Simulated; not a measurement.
# In₃GaN₄: a line through a two-coordinate scan, part 2 of 2

How does the energy of In3GaN4 (P3m1, No. 156; 8 atoms in the cell) vary with c/a of the conventional cell at fixed volume, at shift of N5 along [0 0 1] = 0.000 Å?

DFT PBE, scalar-relativistic, plane waves, PAW. Earlier steps stand in the parts before.

## 7. The run at (0.000 Å, 3.517)

input.yaml reads:

```yaml
crystal:
  lattice:
    - [3.402530629, 0.0, 0.0]
    - [-1.7012653145, 2.9466779618, 0.0]
    - [0.0, 0.0, 11.9656794629]
  atoms:
    - { symbol: In, position: [0.0, 0.0, 0.7495134057] }
    - { symbol: In, position: [0.3333333333, 0.6666666667, 0.0087550243] }
    - { symbol: In, position: [0.3333333333, 0.6666666667, 0.4900978247] }
    - { symbol: Ga, position: [0.0, 0.0, 0.2465822791] }
    - { symbol: "N", position: [0.0, 0.0, 0.0748511254] }
    - { symbol: "N", position: [0.0, 0.0, 0.5577699742] }
    - { symbol: "N", position: [0.3333333333, 0.6666666667, 0.296253527] }
    - { symbol: "N", position: [0.3333333333, 0.6666666667, 0.8169748395] }
basis:
  ecutwfc: 520.0
kpoints:
  mp_grid: { grid: [15, 15, 4] }
hamiltonian:
  xc: pbe
  pseudopotentials: { kind: paw, paw: { folder: soft_1 } }
scf:
  occupations: { method: gaussian, width: 0.15 }
output:
  forces: true
  stress: true
  eigenvalues: true
  write_density: true
  write_potential: true
  elf: true
  volumetric_format: npy
```

Command:

```
$ dft run input.yaml --threads 4 --pin off --max-ram 8192MiB --backend cpu --events-out ev --progress --plain --runs-dir out
```

Standard output:

```text
Warning: RAYON_NUM_THREADS=4 ignored (pool sized by the plan → 4); use --threads N
Engine: dft, aarch64-unknown-linux-gnu
Pseudopotentials: kind: paw
Pseudopotential: In, paw, valence charge 13, recommended cutoff 420 eV (normal), <dir>
Pseudopotential: Ga, paw, valence charge 13, recommended cutoff 420 eV (normal), <dir>
Pseudopotential: N, paw, valence charge 5, recommended cutoff 420 eV (normal), <dir>
Functional definition: PBE
  parameter kappa = 0.804
  parameter beta = 0.06672455060314922
  exchange = pbe_x(kappa = kappa, mu = beta*pi^2/3)
  correlation = pbe_c(beta = beta)
Crystal: 8 atoms, lattice volume = 119.970 Å³
Basis set: ecut = 520 eV, 3249 PW (Γ), exchange–correlation on 54×54×180 points (8 copies of the dense FFT grid, shifted against one another)
Bands: 44, of which v1, the nominal top of the filled ones, is band 36 counted from 1 (35 counted from 0)
Symmetry: 6 space group operations
Space group: P3m1 (ITA 156), of the structure as read, at distance tolerance 4.9e-5 Å
k-points: 100 of 900 (time reversal used)
Non-local potential: In, projectors of the file, l = 0: 2, l = 1: 2, l = 2: 2, l = 3: 1
Non-local potential: Ga, projectors of the file, l = 0: 2, l = 1: 2, l = 2: 3, l = 3: 1
Non-local potential: N, projectors of the file, l = 0: 2, l = 1: 2, l = 2: 1
PAW form: soft (Blöchl's): semilocal exchange-correlation on the pseudo side does not see the compensation charge
PAW one-centre angular grid: In, 590 points (default); XC on 64 Gauss nodes
PAW one-centre angular grid: Ga, 590 points (default); XC on 64 Gauss nodes
PAW one-centre angular grid: N, 110 points (default); XC on 64 Gauss nodes
Initial density: superposition of atomic densities (chi_scale 0.1, normalization cell, long waves kept (reshape's long-wave potential 0.44 eV rms))
Initial wavefunctions: pseudopotential atomic-orbital guess
Functional: x = pbe(κ = 0.804, μ = 0.2195149727645171), c = pbe(β = 0.06672455060314922)
SCF iter   1: F=—  HF=-22114.475350 eV  |F-HF|=—  |Δ(HF+E_count)|=         —  Δρ=7.78e-2  dr2=9.14e0  ethr=3.10e-3  ⟨swp⟩=6.4  Hψ=16604  notcnv=0
preconditioner: auto → Resta (q_TF=auto, 2.506 Å⁻¹)  ε∞=4.6  [insulator: Δε(μ)=0.255 eV  Ē_g=15.091 eV  σ=0.150 eV  W_gap=0.62  n_scr=38 (ndim 8)  ℏωp=28.8 eV  f_vac=0.000  D(μ)=0.03/eV (n_scr^D=0)  ε∞_Penn≈4.6]
SCF iter   2: F=—  HF=-22112.710229 eV  |F-HF|=—  |Δ(HF+E_count)|=    1.77e0  Δρ=3.77e-2  dr2=2.18e0  ethr=3.10e-3  ⟨swp⟩=2.4  Hψ=6648  notcnv=0  defer=309
SCF iter   3: F=—  HF=-22112.227266 eV  |F-HF|=—  |Δ(HF+E_count)|=   4.83e-1  Δρ=6.80e-3  dr2=6.34e-2  ethr=3.02e-3  ⟨swp⟩=2.3  Hψ=5805  notcnv=0  defer=309
SCF iter   4: F=—  HF=-22112.230639 eV  |F-HF|=—  |Δ(HF+E_count)|=   3.37e-3  Δρ=1.83e-3  dr2=3.60e-3  ethr=8.80e-5  ⟨swp⟩=3.0  Hψ=9106  notcnv=0  defer=300
SCF iter   5: F=—  HF=-22112.233579 eV  |F-HF|=—  |Δ(HF+E_count)|=   2.94e-3  Δρ=1.00e-3  dr2=9.25e-4  ethr=5.00e-6  ⟨swp⟩=2.0  Hψ=7597  notcnv=0  defer=300
SCF iter   6: F=—  HF=-22112.232658 eV  |F-HF|=—  |Δ(HF+E_count)|=   9.21e-4  Δρ=2.57e-4  dr2=7.44e-5  ethr=1.28e-6  ⟨swp⟩=2.0  Hψ=7549  notcnv=0  defer=300
SCF iter   7: F=—  HF=-22112.232700 eV  |F-HF|=—  |Δ(HF+E_count)|=   4.16e-5  Δρ=7.82e-5  dr2=6.41e-6  ethr=1.03e-7  ⟨swp⟩=2.0  Hψ=7392  notcnv=0  defer=300
SCF iter   8: F=—  HF=-22112.232708 eV  |F-HF|=—  |Δ(HF+E_count)|=   8.23e-6  Δρ=2.19e-5  dr2=6.49e-7  ethr=8.90e-9  ⟨swp⟩=2.0  Hψ=6979  notcnv=0  defer=300
SCF iter   9: F=-22112.232709 eV  HF=-22112.232709 eV  |F-HF|=2.36e-8  |Δ(HF+E_count)|=   8.40e-7  Δρ=5.22e-6  dr2=3.42e-8  ethr=1.39e-10  ⟨swp⟩=15.5  Hψ=33768  notcnv=0
SCF 1 converged in 9 iterations: F = -22112.232709 eV  dr2 = 3.42e-8
SCF converged after 9 iterations
Free energy (F): -22112.232709 eV
Harris-Foulkes:  -22112.232709 eV  (|F-HF|=2.36e-8)
Internal energy: -22112.232138 eV  (E = F + TS)
E sigma→0 (E₀):  -22112.232424 eV
Entropy (-TS):   -0.000570 eV (-0.071 meV/atom)
Fermi energy:    9.406684 eV
--- Per-component energies (eV) ---
  E_band       = -43.472883
  E_kinetic    = 1276.438921
  E_local      = -5193.389826  (includes V_loc(G=0)·N_el)
  E_nonlocal   = 1036.292698
  E_hartree    = 2396.573676
  E_xc         = -723.836715
  E_vxc        = -618.258799  (∫ρ·V_xc dr)
  E_paw        = -15143.112789  (= ΣΔE_a)
  E_vpaw       = -1337.705258  (= ΣTr[D̂ρ^β])
  E_aug_tail   = -0.000323  (compensation charges beyond the density's cutoff)
  E_ewald      = -5761.197779
  E_smearing   = -0.000570  (= −TS)
  E_closure    = 0.000000  (closes the sum)
  Σ components = -22112.232709   (vs F -22112.232709, Δ=0.00e0)
--- Forces (eV/Å), atoms counted from 1 ---
  atom   1  In     0.00000000     0.00000000    -0.59829378
  atom   2  In     0.00000000     0.00000000    -0.65606358
  atom   3  In     0.00000000     0.00000000    -0.54005015
  atom   4  Ga     0.00000000     0.00000000    -0.39826889
  atom   5  N     -0.00000000     0.00000000     0.72575492
  atom   6  N      0.00000000     0.00000000     0.59684231
  atom   7  N      0.00000000     0.00000000     0.26045856
  atom   8  N      0.00000000     0.00000000     0.60972921
  max |Σ_I F_I| component: 1.09e-4 eV/Å
--- Stress (GPa, compression-positive) ---
        6.683808       0.000000       0.000000
        0.000000       6.683808       0.000000
        0.000000       0.000000     -10.585905
  P = ⅓ Tr σ = 0.9272 GPa (9.272 kbar)
--- Band table (eV; the first three rows and the last of 100) ---
  k-point 0: bands = ["-5.7298", "-5.5827", "-5.5126", "-5.4973", "-4.5872", "-4.5872", "-4.4527", "-4.4527", "-4.3832", "-4.2620", "-4.2620", "-4.2444", "-4.2444", "-4.2248", "-4.2248", "-3.9058", "-3.9058", "-3.8787", "-3.8787", "-3.8379", "-3.8379", "-3.7612", "-3.6189", "-2.6644", "3.1000", "5.2074", "5.4416", "8.2122", "8.2122", "8.8034", "8.8444", "8.8444", "8.9181", "8.9690", "8.9690", "9.2539", "9.2539", "11.5160", "11.7261", "12.4168", "15.4441", "15.6084", "16.5802", "18.0558"]
  k-point 1: bands = ["-5.7294", "-5.5757", "-5.5307", "-5.4852", "-4.5872", "-4.5872", "-4.4527", "-4.4527", "-4.3579", "-4.2614", "-4.2614", "-4.2453", "-4.2453", "-4.2245", "-4.2245", "-3.9573", "-3.9062", "-3.9062", "-3.8783", "-3.8783", "-3.8380", "-3.8380", "-3.3608", "-2.7626", "3.2791", "4.4832", "6.2172", "8.0210", "8.2150", "8.2150", "8.8065", "8.8065", "9.0211", "9.0211", "9.2369", "9.2369", "9.6615", "11.0716", "11.9725", "12.4381", "15.2831", "15.8353", "16.6145", "17.8606"]
  k-point 2: bands = ["-5.7290", "-5.5618", "-5.5503", "-5.4788", "-4.5872", "-4.5872", "-4.4528", "-4.4528", "-4.3204", "-4.2608", "-4.2608", "-4.2463", "-4.2463", "-4.2242", "-4.2242", "-4.0738", "-3.9065", "-3.9065", "-3.8779", "-3.8779", "-3.8381", "-3.8381", "-3.0907", "-2.9645", "3.7252", "3.8233", "6.9667", "7.2897", "8.2180", "8.2180", "8.7802", "8.7802", "9.0677", "9.0677", "9.2136", "9.2136", "10.3484", "10.4680", "12.0727", "12.4648", "15.2042", "15.9805", "16.6791", "17.6416"]
  k-point 99: bands = ["-5.8126", "-5.6947", "-5.6821", "-5.4098", "-4.5339", "-4.4787", "-4.4709", "-4.4458", "-4.1919", "-4.0978", "-4.0421", "-4.0266", "-4.0185", "-3.9665", "-3.9665", "-3.9293", "-3.9177", "-3.9043", "-3.8877", "-3.8785", "-2.5421", "-1.7148", "-1.5679", "-1.5492", "3.5761", "4.2571", "4.3725", "4.3924", "4.9637", "5.3238", "6.3756", "6.4890", "7.0260", "7.1942", "7.2273", "7.4517", "14.0229", "14.1903", "14.2820", "14.3401", "14.3696", "14.8182", "15.7295", "15.9219"]
```

Run time: 28 s. Hardware: 4 threads of Arm Neoverse V1, shared host; peak memory 0.81 GiB.

Density in a lattice plane of the grid's cell (edges 3.40 and 11.97 Å, at 1.000 of the third edge), which holds In and Ga and N.

Ten even steps from ' ' (0.04 e/Å³) to '@' (50.41 e/Å³):
```
            
            
            
            
::          
            
            
            
            
            
            
            
            
            
@@          
            
            
            
            
            
```
Columns run along the first of these edges and rows up along the second, over one cell in 6 and 20 even steps from the bottom left corner. Atoms in the plane (fractional): In at (1.00, 0.75), Ga at (1.00, 0.25), N at (1.00, 0.07), N at (1.00, 0.56).

ELF in the same plane.

Ten even steps from '0' (0.00) to '9' (0.82):
```
111211
001210
214641
123732
012421
121112
331013
994049
094149
882228
322222
001210
213531
125752
313631
121112
861016
594149
493239
862326
```
Columns run along the first of these edges and rows up along the second, over one cell in 6 and 20 even steps from the bottom left corner. Atoms in the plane (fractional): In at (1.00, 0.75), Ga at (1.00, 0.25), N at (1.00, 0.07), N at (1.00, 0.56).

Both are smooth fields of the valence electrons: close to the nuclei they are not physical.

Maxima of ELF outside the ion cores: 0.85 on the N–Ga line, 0.7 Å from N; 0.84 in the shell around N, 0.6 Å from N; 0.84 on the N–In line, 0.7 Å from N.

On the map this point reads 43 meV/atom.

## 8. The line in numbers

What follows sums up all 2 parts.

| c/a of the conventional cell at fixed volume | step | energy (meV/atom) | slope (meV/atom per unit) | pressure (GPa) | largest force on an atom (eV/Å) |
| --- | --- | --- | --- | --- | --- |
| 2.996 | 3 | 57 | −468 | 1.75 | 1.36 |
| 3.083 | 4 | 24 | −289 | 0.79 | 0.81 |
| 3.169 | – | 6 | −134 | 0.23 | 0.36 |
| 3.256 | – | 0 | 0 | 0.00 | 0.00 |
| 3.343 | 5 | 5 | 117 | 0.06 | 0.30 |
| 3.430 | 6 | 20 | 218 | 0.38 | 0.54 |
| 3.517 | 7 | 43 | 306 | 0.93 | 0.73 |

Energies count from the relaxed crystal. Rows without a step come from runs not printed here or follow by symmetry. Slopes come from the forces (and the stress, where the cell changes), not from differences of energies.

In words: Of the points computed the energy is lowest at 3.256, 0 meV/atom from the zero. A fit to energies and slopes at the lowest point and its two neighbours puts the minimum at 3.2562, with a curvature of about 1400 meV/atom per (unit)². The highest point computed, at 2.996, lies 57 meV/atom above the lowest. This is one cut through a surface in two coordinates; it holds the lowest point sampled, which need not be a minimum. A rigid map gives upper bounds: relaxing the other coordinates can only lower a point. Spin polarisation is off in the runs that give these values; a magnetic solution could lie lower.
